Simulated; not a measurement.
# Li: stress in a strained cell

Li is deformed so: zz strain of +1 %. What stress and forces result, by LAPW, PAW and all-electron datasets made for the crystal?

Program: an electronic-structure code. Level of theory: DFT PBEsol, scalar-relativistic. These are calculated values, not measurements.

### Step 1. Starting point

It takes space group P6_3/mmc (No. 194, hexagonal). Conventional cell: a = 3.111 Å, b = 3.111 Å, c = 5.093 Å, α = 90.00°, β = 90.00°, γ = 120.00°. Li (site symmetry -6m2) has 12 Li at 3.11 to 3.12 Å as nearest neighbours.

Structure file:

```cif
data_structure
_symmetry_space_group_name_H-M 'P6_3/mmc'
_symmetry_Int_Tables_number 194
_cell_length_a 3.1110
_cell_length_b 3.1110
_cell_length_c 5.0930
_cell_angle_alpha 90.000
_cell_angle_beta 90.000
_cell_angle_gamma 120.000
_cell_volume 42.69
loop_
_atom_site_label
_atom_site_type_symbol
_atom_site_symmetry_multiplicity
_atom_site_Wyckoff_symbol
_atom_site_fract_x
_atom_site_fract_y
_atom_site_fract_z
_atom_site_occupancy
Li1 Li 2 c 0.33333 0.66667 0.25000 1
```

The file gives the conventional cell by its symmetry; the runs use the cell typed in the input.

Atoms are numbered in the order of the input: Li1, Li2.

### Step 2. The deformed structure

Space group P6_3/mmc before, P6_3/mmc after.

### Step 3. All-electron LAPW

input.yaml reads:

```yaml
crystal:
  lattice:
    - [3.1110021516, 0.0, 0.0]
    - [-1.5555010758, 2.6942068945, 0.0]
    - [0.0, 0.0, 5.14393]
  atoms:
    - { symbol: Li, position: [0.3333333333, 0.6666666667, 0.25] }
    - { symbol: Li, position: [0.6666666667, 0.3333333333, 0.75] }
kpoints:
  mp_grid: { grid: [15, 15, 8] }
  band_path:
    path:
      - [0.0, 0.0, 0.0]
      - [0.5, 0.0, 0.0]
      - [0.3333333333, 0.3333333333, 0.0]
      - [0.0, 0.0, 0.0]
      - [0.0, 0.0, 0.5]
      - [0.5, 0.0, 0.5]
      - [0.3333333333, 0.3333333333, 0.5]
      - [0.0, 0.0, 0.5]
      - [0.5, 0.0, 0.5]
    npoints: 5
scf:
  occupations: { method: fermi_dirac, width: 0.03 }
hamiltonian:
  xc: pbesol
  pseudopotentials: { kind: all_electron, lapw: { basis_error: 0.00025 } }
output:
  forces: true
  stress: true
  eigenvalues: true
```

On the command line:

```sh
$ dft run input.yaml --threads 1 --pin off --max-ram 3072MiB --backend cpu --events-out ev --progress --plain --runs-dir out
```

What it wrote, cut to the lines that bear on the results:

```text
LAPW: plane waves up to 4.652 Å⁻¹, error target 2.5e-4 eV per atom; small_component_spin mean_spin; Li in spheres of 1.556 Å, 3 of its electrons in bands, Dirac shells []
[...]
Pseudopotentials: kind: all_electron
Pseudopotential: Li, LAPW, valence charge 3, Koelling and Harmon's equation, gaussian nucleus
Functional definition: PBEsol
[...]
Crystal: 2 atoms, lattice volume = 43.115 Å³
Basis set: ecut = 82.44819216137374 eV, 67 PW (Γ), exchange–correlation at level 2
Bands: 7, of which v1, the nominal top of the filled ones, is band 3 counted from 1 (2 counted from 0)
Symmetry: 24 space group operations
Space group: P63/mmc (ITA 194), of the structure as read, at distance tolerance 3.5e-5 Å
k-points: 135 of 1800
[...]
SCF iter   1: F=—  HF=-405.996624 eV  |F-HF|=—  |Δ(HF+E_count)|=         —  Δρ=1.56e-3  dr2=1.19e-3  ethr=2.01e-5  ⟨swp⟩=4.5  Hψ=8644  notcnv=0
[...]
SCF iter   4: F=-405.994444 eV  HF=-405.994444 eV  |F-HF|=8.73e-9  |Δ(HF+E_count)|=   3.07e-6  Δρ=5.44e-6  dr2=1.80e-8  ethr=2.32e-7  ⟨swp⟩=2.0  Hψ=3258  notcnv=0
[...]
NSCF: frozen V_eff on 41 k-points
SCF converged after 4 iterations
Free energy (F): -405.994444 eV
[...]
E sigma→0 (E₀):  -405.992791 eV
Entropy (-TS):   -0.003306 eV (-1.653 meV/atom)
Fermi energy:    0.734665 eV
[...]
--- Forces (eV/Å), atoms counted from 1 ---
  atom   1  Li     0.00000000    -0.00000000     0.00000000
  atom   2  Li    -0.00000000     0.00000000     0.00000000
[...]
--- Stress (GPa, compression-positive) ---
       -0.716287      -0.000000       0.000000
       -0.000000      -0.716287       0.000000
        0.000000       0.000000      -0.959935
  P = ⅓ Tr σ = -0.7975 GPa (-7.975 kbar)
--- Band table (eV; the first three rows and the last of 135) ---
  k-point 0: bands = ["-45.3396", "-45.3255", "-2.7590", "0.6708", "3.3495", "12.8416", "12.8416"]
[...]
```

Run time: 3.6 s. Hardware: 1 thread of Arm Neoverse V1, shared host; peak memory 0.22 GiB.

Read from it: pressure -0.80 GPa; no gap.

### Step 4. Frozen-core PAW

input.yaml reads:

```yaml
crystal:
  lattice:
    - [3.1110021516, 0.0, 0.0]
    - [-1.5555010758, 2.6942068945, 0.0]
    - [0.0, 0.0, 5.14393]
  atoms:
    - { symbol: Li, position: [0.3333333333, 0.6666666667, 0.25] }
    - { symbol: Li, position: [0.6666666667, 0.3333333333, 0.75] }
kpoints:
  mp_grid: { grid: [15, 15, 8] }
scf:
  occupations: { method: fermi_dirac, width: 0.03 }
hamiltonian:
  xc: pbesol
  pseudopotentials: { kind: paw }
output:
  forces: true
  stress: true
  eigenvalues: true
  efg: { contact_densities: true }
```

On the command line:

```sh
$ dft run input.yaml --threads 1 --pin off --max-ram 3072MiB --backend cpu --events-out ev --progress --plain --runs-dir out
```

What it wrote, cut to the lines that bear on the results:

```text
[...]
Pseudopotentials: kind: paw
Pseudopotential: Li, paw, valence charge 3, recommended cutoff 420 eV (normal)
[... 1 set-up line as earlier in the session ...]
[...]
Crystal: 2 atoms, lattice volume = 43.115 Å³
Basis set: ecut = 420 eV, 833 PW (Γ), exchange–correlation on 48×48×72 points (8 copies of the dense FFT grid, shifted against one another)
Bands: 7, of which v1, the nominal top of the filled ones, is band 3 counted from 1 (2 counted from 0)
[... 2 set-up lines as earlier in the session ...]
k-points: 135 of 1800
[...]
SCF iter   1: F=—  HF=-405.992661 eV  |F-HF|=—  |Δ(HF+E_count)|=         —  Δρ=1.45e-3  dr2=3.15e-4  ethr=1.77e-3  ⟨swp⟩=4.0  Hψ=6399  notcnv=0
[...]
Entropy (-TS):   -0.003307 eV (-1.653 meV/atom)
Fermi energy:    0.842432 eV
[...]
--- Forces (eV/Å), atoms counted from 1 ---
  atom   1  Li     0.00000000    -0.00000000     0.00000000
  atom   2  Li    -0.00000000     0.00000000     0.00000000
[...]
--- Stress (GPa, compression-positive) ---
       -0.715703       0.000000       0.000000
       -0.000000      -0.715703       0.000000
        0.000000       0.000000      -0.959226
  P = ⅓ Tr σ = -0.7969 GPa (-7.969 kbar)
--- PAW observables at the nuclei: V_zz in 10²¹ V/m², potentials from the cell's mean, atoms counted from 1 ---
  atom   1  Li V_zz =    -0.004433   η = 0.0000   by run symmetry: allowed
            electrostatic potential = -160.586481 V   contact ρ = 93.246526 e/Å³
  atom   2  Li V_zz =    -0.004433   η = 0.0000   by run symmetry: allowed
            electrostatic potential = -160.586481 V   contact ρ = 93.246526 e/Å³
--- Band table (eV; the first three rows and the last of 135) ---
  k-point 0: bands = ["-45.2128", "-45.1986", "-2.6524", "0.7785", "3.4586", "12.9468", "12.9468"]
[...]
```

Run time: 2.4 s. Hardware: 1 thread of Arm Neoverse V1, shared host; peak memory 0.31 GiB.

This run gives: pressure -0.80 GPa; no gap.

### Step 5. All-electron PAW on datasets made for the crystal

input.yaml: that of step 4 with these lines changed.

```diff
@@ -14,3 +14,3 @@
   xc: pbesol
-  pseudopotentials: { kind: paw }
+  pseudopotentials: { kind: all_electron, datasets: crystal }
 output:
```

On the command line:

```sh
$ dft run input.yaml --threads 1 --pin off --max-ram 3072MiB --backend cpu --events-out ev --progress --plain --runs-dir out
```

What it wrote, cut to the lines that bear on the results:

```text
[...]
[... 1 set-up line as earlier in the session ...]
Pseudopotential: Li, paw, valence charge 1, recommended cutoff 100 eV (normal), Koelling and Harmon's equation, gaussian nucleus
[... 1 set-up line as earlier in the session ...]
[...]
Crystal: 2 atoms, lattice volume = 43.115 Å³
Basis set: ecut = 100 eV, 99 PW (Γ), exchange–correlation on 24×24×36 points (8 copies of the dense FFT grid, shifted against one another)
Bands: 5, of which v1, the nominal top of the filled ones, is band 1 counted from 1 (0 counted from 0)
[... 2 set-up lines as earlier in the session ...]
k-points: 135 of 1800
[...]
SCF iter   1: F=—  HF=-405.958107 eV  |F-HF|=—  |Δ(HF+E_count)|=         —  Δρ=2.74e-3  dr2=4.23e-3  ethr=2.08e-4  ⟨swp⟩=4.3  Hψ=5165  notcnv=0
[...]
Fermi energy:    0.734673 eV
[...]
  The terms above E_closure are by the made datasets' own strengths, without shells solved beside the bands.
--- Forces (eV/Å), atoms counted from 1 ---
  atom   1  Li     0.00000000    -0.00000000     0.00000000
  atom   2  Li     0.00000000     0.00000000     0.00000000
[...]
--- Stress (GPa, compression-positive) ---
       -0.716920      -0.000000       0.000000
       -0.000000      -0.716920       0.000000
        0.000000       0.000000      -0.960616
  P = ⅓ Tr σ = -0.7982 GPa (-7.982 kbar)
--- PAW observables at the nuclei: V_zz in 10²¹ V/m², potentials from the cell's mean, atoms counted from 1 ---
  atom   1  Li V_zz =    -0.003973   η = 0.0000   by run symmetry: allowed
            electrostatic potential = -160.362792 V   contact ρ = 93.252346 e/Å³
  atom   2  Li V_zz =    -0.003973   η = 0.0000   by run symmetry: allowed
            electrostatic potential = -160.362792 V   contact ρ = 93.252346 e/Å³
--- Band table (eV; the first three rows and the last of 135) ---
  k-point 0: bands = ["-2.7590", "0.6708", "3.3495"]
[...]
```

It took 2.2 s on 1 thread of Arm Neoverse V1, shared host; peak memory 0.25 GiB.

Read from it: pressure -0.80 GPa; no gap.

### Step 6. Stress and forces compared

Stress (GPa, compression positive):

```tsv
method	xx	yy	zz	yz	xz	xy
LAPW	-0.72	-0.72	-0.96	0.00	0.00	0.00
PAW	-0.72	-0.72	-0.96	0.00	0.00	0.00
crystal datasets	-0.72	-0.72	-0.96	0.00	0.00	0.00
```

```
          method  pressure (GPa)  Vzz Li1 (10²¹ V/m²)  SCF cycles, all passes
            LAPW           -0.80                    –                       4
             PAW           -0.80                 0.00                       6
crystal datasets           -0.80                 0.00                       5
```

### Step 7. Outcome

```
                                 quantity                                              value
                                 pressure  LAPW -0.80, PAW -0.80, crystal datasets -0.80 GPa
largest shear or deviatoric stress (LAPW)                                           0.16 GPa
```

What this shows: The largest part of the stress beyond the pressure is 0.16 GPa in size, in the zz component; the atoms are carried along and not relaxed. No run of the undeformed cell stands beside it, so the pressure holds what the given cell had before the change. PAW: stress within 0.01 GPa of LAPW. Crystal datasets: stress within 0.01 GPa of LAPW.
